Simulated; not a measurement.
# F₂H₅NOSi₂: a spread of methods and bases, part 2 of 2

Gaussian basis; the settings change from run to run. The steps go on from the part before.

## Step 7: MP2/def2-mTZVP

Options: atoms shaken by 0.03 Å, a grid of angular degree 47, relativity set to none, high accuracy, the search for lower states set to off.

in.yaml

```yaml
crystal:
  periodic: [false, false, false]
  atoms:
    - {symbol: O, position_ang: [-1.956503, -1.642921, -0.374708]}
    - {symbol: Si, position_ang: [-0.375125, -1.312824, 0.006154]}
    - {symbol: F, position_ang: [0.419924, -2.516451, -0.719959]}
    - {symbol: N, position_ang: [0.200811, 0.237135, -0.594779]}
    - {symbol: Si, position_ang: [0.918394, 1.403504, 0.268799]}
    - {symbol: F, position_ang: [-0.009033, 2.485809, 0.842464]}
    - {symbol: H, position_ang: [-2.558791, -0.913208, -0.082730]}
    - {symbol: H, position_ang: [-0.026888, -1.352219, 1.468800]}
    - {symbol: H, position_ang: [-0.043660, 0.420953, -1.578255]}
    - {symbol: H, position_ang: [1.922205, 2.146729, -0.705144]}
    - {symbol: H, position_ang: [1.642654, 0.877974, 1.363731]}
basis:
  gaussian: {orbitals: def2-mTZVP, final_grid: {core_spheres: 20, valence_spheres: 16, degree: 47}}
hamiltonian: {xc: {name: HF}, pseudopotentials: {relativity: none}}
correlation: {method: mp2}
accuracy: high
scf: {lower_state_search: off}
output: {forces: true}
```

Run with:

```bash
$ dft run in.yaml --threads 2 --pin off --events-out ev --progress --plain --max-ram 20480MiB --backend cpu
```

The log of the run, shortened:

```text
Functional definition: HF
  name "HF"
  cite "Fock, Z. Phys. 61, 126 (1930) doi:10.1007/BF01340294"
  parent pbe
[...]
2785 factors; integrals over basis functions are off by at most 1.7e-8 eV
[...]
mean field -24744.34259134 eV, -909.3378179139 hartree, gradient 5.4e-9 eV, S^2 0.000000; 0 other end points of the search recorded, 0 dependent functions left out
14 core orbitals not correlated: weight in the atoms' cores, before any rotation towards them, 1.000 or more for the frozen orbitals, at most 0.000 for the correlated occupied ones
reference -24744.34259134 eV, -909.3378179139 hartree; 19, 19 occupied and 107, 107 virtual orbitals, 2785 factors
second order -25.25713051 eV of doubles, -0.00000000 eV of singles
[...]
Total energy: -24769.59972185 eV, -910.2660003403 hartree
Atom 0 at    -1.956503    -1.642921    -0.374708 Å, force    -0.082625     1.080018     0.521611 eV/Å
[...]
Atom 2 at     0.419924    -2.516451    -0.719959 Å, force    -0.218301     0.313411     0.161068 eV/Å
Atom 3 at     0.200811     0.237135    -0.594779 Å, force    -2.503599    -3.453030    -1.901898 eV/Å
Atom 4 at     0.918394     1.403504     0.268799 Å, force     4.677896     1.951807    -1.472538 eV/Å
Atom 5 at    -0.009033     2.485809     0.842464 Å, force    -2.187021     2.238866     1.192238 eV/Å
Atom 6 at    -2.558791    -0.913208    -0.082730 Å, force     0.313532    -0.763650    -0.358550 eV/Å
Atom 7 at    -0.026888    -1.352219     1.468800 Å, force    -0.279117     0.017203    -0.615162 eV/Å
Atom 8 at    -0.043660     0.420953    -1.578255 Å, force     0.218371    -0.050861     0.511294 eV/Å
Atom 9 at     1.922205     2.146729    -0.705144 Å, force    -1.044782    -0.609132     0.949285 eV/Å
Atom 10 at     1.642654     0.877974     1.363731 Å, force     0.490386    -0.679392     1.022060 eV/Å
Dipole moment:    -0.271685     0.207485     0.002526 e Å
Checks for a lower state left out: starts, cluster_reference, orbital_swaps, neighbouring_geometries, increment
```

It took 13 s on 2 threads of AMD EPYC 7R13, shared host; peak memory 0.7 GiB.

Largest force 5.278 eV/Å, dipole 1.64 D.

## Step 8: B3LYP5/STO-3G

Options: atoms shaken by 0.15 Å, density fitting with def2-universal-jkfit, the search for lower states set to light.

in.yaml

```yaml
crystal:
  periodic: [false, false, false]
  atoms:
    - {symbol: O, position_ang: [-1.727612, -1.461261, -0.339952]}
    - {symbol: Si, position_ang: [-0.318162, -1.279142, -0.131364]}
    - {symbol: F, position_ang: [0.305491, -2.246613, -0.694136]}
    - {symbol: N, position_ang: [0.407944, 0.374488, -0.708781]}
    - {symbol: Si, position_ang: [0.590109, 1.138389, 0.370668]}
    - {symbol: F, position_ang: [-0.097993, 2.473762, 0.562004]}
    - {symbol: H, position_ang: [-2.693486, -0.856662, -0.280437]}
    - {symbol: H, position_ang: [-0.167757, -1.487214, 1.568436]}
    - {symbol: H, position_ang: [-0.027927, 0.299666, -1.521190]}
    - {symbol: H, position_ang: [1.896692, 2.114832, -0.597665]}
    - {symbol: H, position_ang: [1.817702, 0.935912, 1.484073]}
basis:
  gaussian: {orbitals: STO-3G, fitting: {mean_field: def2-universal-jkfit}}
hamiltonian: {xc: {name: B3LYP5}}
scf: {lower_state_search: light}
output: {forces: true}
```

Same command.

The log of the run, shortened:

```text
Functional definition: B3LYP5
  name "B3LYP5"
  cite "Stephens, Devlin, Chabalowski & Frisch, J. Phys. Chem. 98, 11623 (1994) doi:10.1021/j100096a001"
  cite "Becke, Phys. Rev. A 38, 3098 (1988) doi:10.1103/PhysRevA.38.3098"
  cite "Lee, Yang & Parr, Phys. Rev. B 37, 785 (1988) doi:10.1103/PhysRevB.37.785"
  cite "Vosko, Wilk & Nusair, Can. J. Phys. 58, 1200 (1980) doi:10.1139/p80-159"
[...]
654 factors; integrals over basis functions are off by at most 7.5e-3 eV
[...]
mean field -24475.45491459 eV, -899.4563780518 hartree, gradient 7.8e-5 eV, S^2 0.000000; 0 other end points of the search recorded, 0 dependent functions left out
[...]
reference -24475.45510710 eV, -899.4563851265 hartree; 33, 33 occupied and 10, 10 virtual orbitals, 654 factors
Total energy: -24475.45510710 eV, -899.4563851265 hartree
Atom 0 at    -1.727612    -1.461261    -0.339952 Å, force   -17.120906     1.705975    -2.105409 eV/Å
Atom 1 at    -0.318162    -1.279142    -0.131364 Å, force    -3.142488    22.962652    18.818937 eV/Å
Atom 2 at     0.305491    -2.246613    -0.694136 Å, force    15.424041   -23.187602   -13.737868 eV/Å
Atom 3 at     0.407944     0.374488    -0.708781 Å, force    -5.927567   -21.981672   -14.433402 eV/Å
Atom 4 at     0.590109     1.138389     0.370668 Å, force    17.218062    18.781443    19.285545 eV/Å
Atom 5 at    -0.097993     2.473762     0.562004 Å, force    -4.605721     4.563871     2.196046 eV/Å
Atom 6 at    -2.693486    -0.856662    -0.280437 Å, force     5.032957    -2.873448    -0.265509 eV/Å
Atom 7 at    -0.167757    -1.487214     1.568436 Å, force     0.222732     0.942629    -3.401662 eV/Å
Atom 8 at    -0.027927     0.299666    -1.521190 Å, force    -1.909349     1.072695    -6.933356 eV/Å
Atom 9 at     1.896692     2.114832    -0.597665 Å, force    -1.808132    -1.323196     2.091889 eV/Å
Atom 10 at     1.817702     0.935912     1.484073 Å, force    -3.383629    -0.663347    -1.515211 eV/Å
Dipole moment:    -1.013747    -0.618885     0.012687 e Å
```

Wall time 0.8 s (2 threads of AMD EPYC 7R13, shared host).

Largest force 31.955 eV/Å, dipole 5.71 D.

## Step 9: PBEsol/6-31G

This run has density fitting with cc-pVTZ-jkfit, D4 dispersion.

in.yaml

```yaml
crystal:
  periodic: [false, false, false]
  atoms:
    - {symbol: O, position_ang: [-1.930600, -1.608196, -0.339284]}
    - {symbol: Si, position_ang: [-0.368764, -1.307434, 0.015496]}
    - {symbol: F, position_ang: [0.403618, -2.498519, -0.694741]}
    - {symbol: N, position_ang: [0.158351, 0.207842, -0.581138]}
    - {symbol: Si, position_ang: [0.982781, 1.453646, 0.254749]}
    - {symbol: F, position_ang: [-0.037144, 2.546005, 0.828737]}
    - {symbol: H, position_ang: [-2.578462, -0.941957, -0.106907]}
    - {symbol: H, position_ang: [-0.063671, -1.348485, 1.457750]}
    - {symbol: H, position_ang: [-0.060167, 0.399109, -1.551071]}
    - {symbol: H, position_ang: [1.875891, 2.172803, -0.678833]}
    - {symbol: H, position_ang: [1.683668, 0.868186, 1.415846]}
basis:
  gaussian: {orbitals: 6-31G, fitting: {mean_field: cc-pVTZ-jkfit}}
hamiltonian: {xc: {name: PBEsol}, dispersion: d4}
output: {forces: true}
```

Launched as before.

The log of the run, shortened:

```text
Functional definition: PBEsol
  name "PBEsol"
  cite "Perdew et al., Phys. Rev. Lett. 100, 136406 (2008) doi:10.1103/PhysRevLett.100.136406"
  cite "Perdew, Burke & Ernzerhof, Phys. Rev. Lett. 77, 3865 (1996) doi:10.1103/PhysRevLett.77.3865"
  parent pbesol
[...]
708 factors; integrals over basis functions are off by at most 5.0e-3 eV
[...]
mean field -24731.42617682 eV, -908.8631484353 hartree, gradient 2.0e-5 eV, S^2 0.000000; 0 other end points of the search recorded, 0 dependent functions left out
[...]
reference -24731.42622131 eV, -908.8631500702 hartree; 33, 33 occupied and 39, 39 virtual orbitals, 708 factors
Total energy: -24731.51220942 eV, -908.8663100751 hartree
Atom 0 at    -1.930600    -1.608196    -0.339284 Å, force    -1.868845    -0.806914    -0.712714 eV/Å
Atom 1 at    -0.368764    -1.307434     0.015496 Å, force     0.639773     1.760840     2.383085 eV/Å
Atom 2 at     0.403618    -2.498519    -0.694741 Å, force     1.879052    -2.949181    -1.781367 eV/Å
Atom 3 at     0.158351     0.207842    -0.581138 Å, force    -0.223942     0.112114    -0.808776 eV/Å
Atom 4 at     0.982781     1.453646     0.254749 Å, force     2.509702    -1.406028    -0.484279 eV/Å
Atom 5 at    -0.037144     2.546005     0.828737 Å, force    -2.445596     2.665124     1.386780 eV/Å
Atom 6 at    -2.578462    -0.941957    -0.106907 Å, force    -1.203438     0.551723     0.080341 eV/Å
Atom 7 at    -0.063671    -1.348485     1.457750 Å, force     0.192711     0.078624     0.606201 eV/Å
Atom 8 at    -0.060167     0.399109    -1.551071 Å, force    -0.108253     0.097586    -0.650724 eV/Å
Atom 9 at     1.875891     2.172803    -0.678833 Å, force     0.357210     0.234660    -0.436915 eV/Å
Atom 10 at     1.683668     0.868186     1.415846 Å, force     0.271627    -0.338546     0.418368 eV/Å
Dipole moment:    -0.021779     0.401909    -0.011493 e Å
```

Wall time 0.95 s (2 threads of AMD EPYC 7R13, shared host).

Largest force 3.925 eV/Å, dipole 1.93 D.

## Step 10: r2SCAN0/6-31G*

This run has multiplicity 3, restricted open-shell orbitals.

in.yaml: that of step 9 with these lines changed.

```diff
@@ -15,4 +15,5 @@
 basis:
-  gaussian: {orbitals: 6-31G, fitting: {mean_field: cc-pVTZ-jkfit}}
-hamiltonian: {xc: {name: PBEsol}, dispersion: d4}
+  gaussian: {orbitals: "6-31G*"}
+magnetization: {spin_polarized: false, initial_magnetization: 2}
+hamiltonian: {xc: {name: r2SCAN0}}
 output: {forces: true}
```

The command is unchanged.

The log of the run, shortened:

```text
Functional definition: r2SCAN0
  name "r2SCAN0"
  cite "Bursch, Neugebauer, Ehlert & Grimme, J. Chem. Phys. 156, 134105 (2022) doi:10.1063/5.0086040"
  cite "Furness, Kaplan, Ning, Perdew & Sun, J. Phys. Chem. Lett. 11, 8208 (2020) doi:10.1021/acs.jpclett.0c02405"
  cite "Furness, Kaplan, Ning, Perdew & Sun, J. Phys. Chem. Lett. 11, 9248 (2020) doi:10.1021/acs.jpclett.0c03077"
  parent r2scan
[...]
1003 factors; integrals over basis functions are off by at most 8.7e-4 eV
[...]
mean field -24798.00374335 eV, -911.3098288776 hartree, gradient 1.6e-5 eV, S^2 2.000000; 6 other end points of the search recorded, 0 dependent functions left out
[...]
reference -24798.00375567 eV, -911.3098293302 hartree; 34, 32 occupied and 74, 76 virtual orbitals, 1003 factors
Total energy: -24798.00375567 eV, -911.3098293302 hartree
[...]
Atom 1 at    -0.368764    -1.307434     0.015496 Å, force    -1.297820    -3.086280     2.059853 eV/Å
Atom 2 at     0.403618    -2.498519    -0.694741 Å, force     0.317469     0.303613    -0.133110 eV/Å
Atom 3 at     0.158351     0.207842    -0.581138 Å, force     0.136271    -0.855663     0.385279 eV/Å
Atom 4 at     0.982781     1.453646     0.254749 Å, force     1.794247     3.106146     2.323929 eV/Å
Atom 5 at    -0.037144     2.546005     0.828737 Å, force    -0.257163     0.102353    -0.040635 eV/Å
Atom 6 at    -2.578462    -0.941957    -0.106907 Å, force    -0.210281     0.149731     0.035047 eV/Å
Atom 7 at    -0.063671    -1.348485     1.457750 Å, force     0.013206    -0.401349    -0.041225 eV/Å
Atom 8 at    -0.060167     0.399109    -1.551071 Å, force    -0.795911     0.946824    -4.174161 eV/Å
Atom 9 at     1.875891     2.172803    -0.678833 Å, force    -0.022319    -0.389676    -0.077591 eV/Å
Atom 10 at     1.683668     0.868186     1.415846 Å, force     0.140141    -0.071198    -0.235236 eV/Å
Dipole moment:     0.002050     0.025439     0.153651 e Å
```

Run time: 21 s. Hardware: 2 threads of AMD EPYC 7R13, shared host; peak memory 0.48 GiB.

Largest force 4.354 eV/Å, dipole 0.75 D.

## Step 11: The runs in one table

| level | charge | multiplicity | geometry | functions | energy (eV) | time |
| --- | --- | --- | --- | --- | --- | --- |
| wPBEh/6-31G* | 0 | 3 | relaxed | 108 | -24790.780 | 8.5 s |
| r2SCANh/def2-TZVPP | 0 | 1 | relaxed | 278 | -24813.100 | 5.5 s |
| RPBE/cc-pVTZ-DK | 1 | 2 | relaxed | 258 | -24846.545 | 24 s |
| PBE0/pcseg-2 | 0 | 1 | relaxed | 258 | -24803.252 | 2.8 s |
| wB97M-V/def2-TZVP | -1 | 2 | shaken | 228 | -24813.273 | 71 s |
| MP2/def2-mTZVP | 0 | 1 | shaken | 140 | -24769.600 | 13 s |
| B3LYP5/STO-3G | 0 | 1 | shaken | 43 | -24475.455 | 0.8 s |
| PBEsol/6-31G | 0 | 1 | relaxed | 72 | -24731.512 | 0.95 s |
| r2SCAN0/6-31G* | 0 | 3 | relaxed | 108 | -24798.004 | 21 s |

## Step 12: What came out

The summary covers parts 1 to 2.

| quantity | value |
| --- | --- |
| runs | 9 |
| quickest | B3LYP5/STO-3G, 0.8 s |
| slowest | wB97M-V/def2-TZVP, 71 s |
| spread of total energies, same state and geometry | 81.6 eV |
| dipole, same state and geometry | 1.47 to 1.93 D |

Run time spans a factor of 89, from B3LYP5/STO-3G to wB97M-V/def2-TZVP. The jobs differ in tasks and options as well as level. The totals spread over 82 eV; they can't be compared across methods or bases. At the PBE0-D4/def2-TZVP geometry and in the same state, runs without warnings or point charges leave forces up to 3.92 eV/Å (PBEsol/6-31G), against 32.0 eV/Å where the atoms were moved.
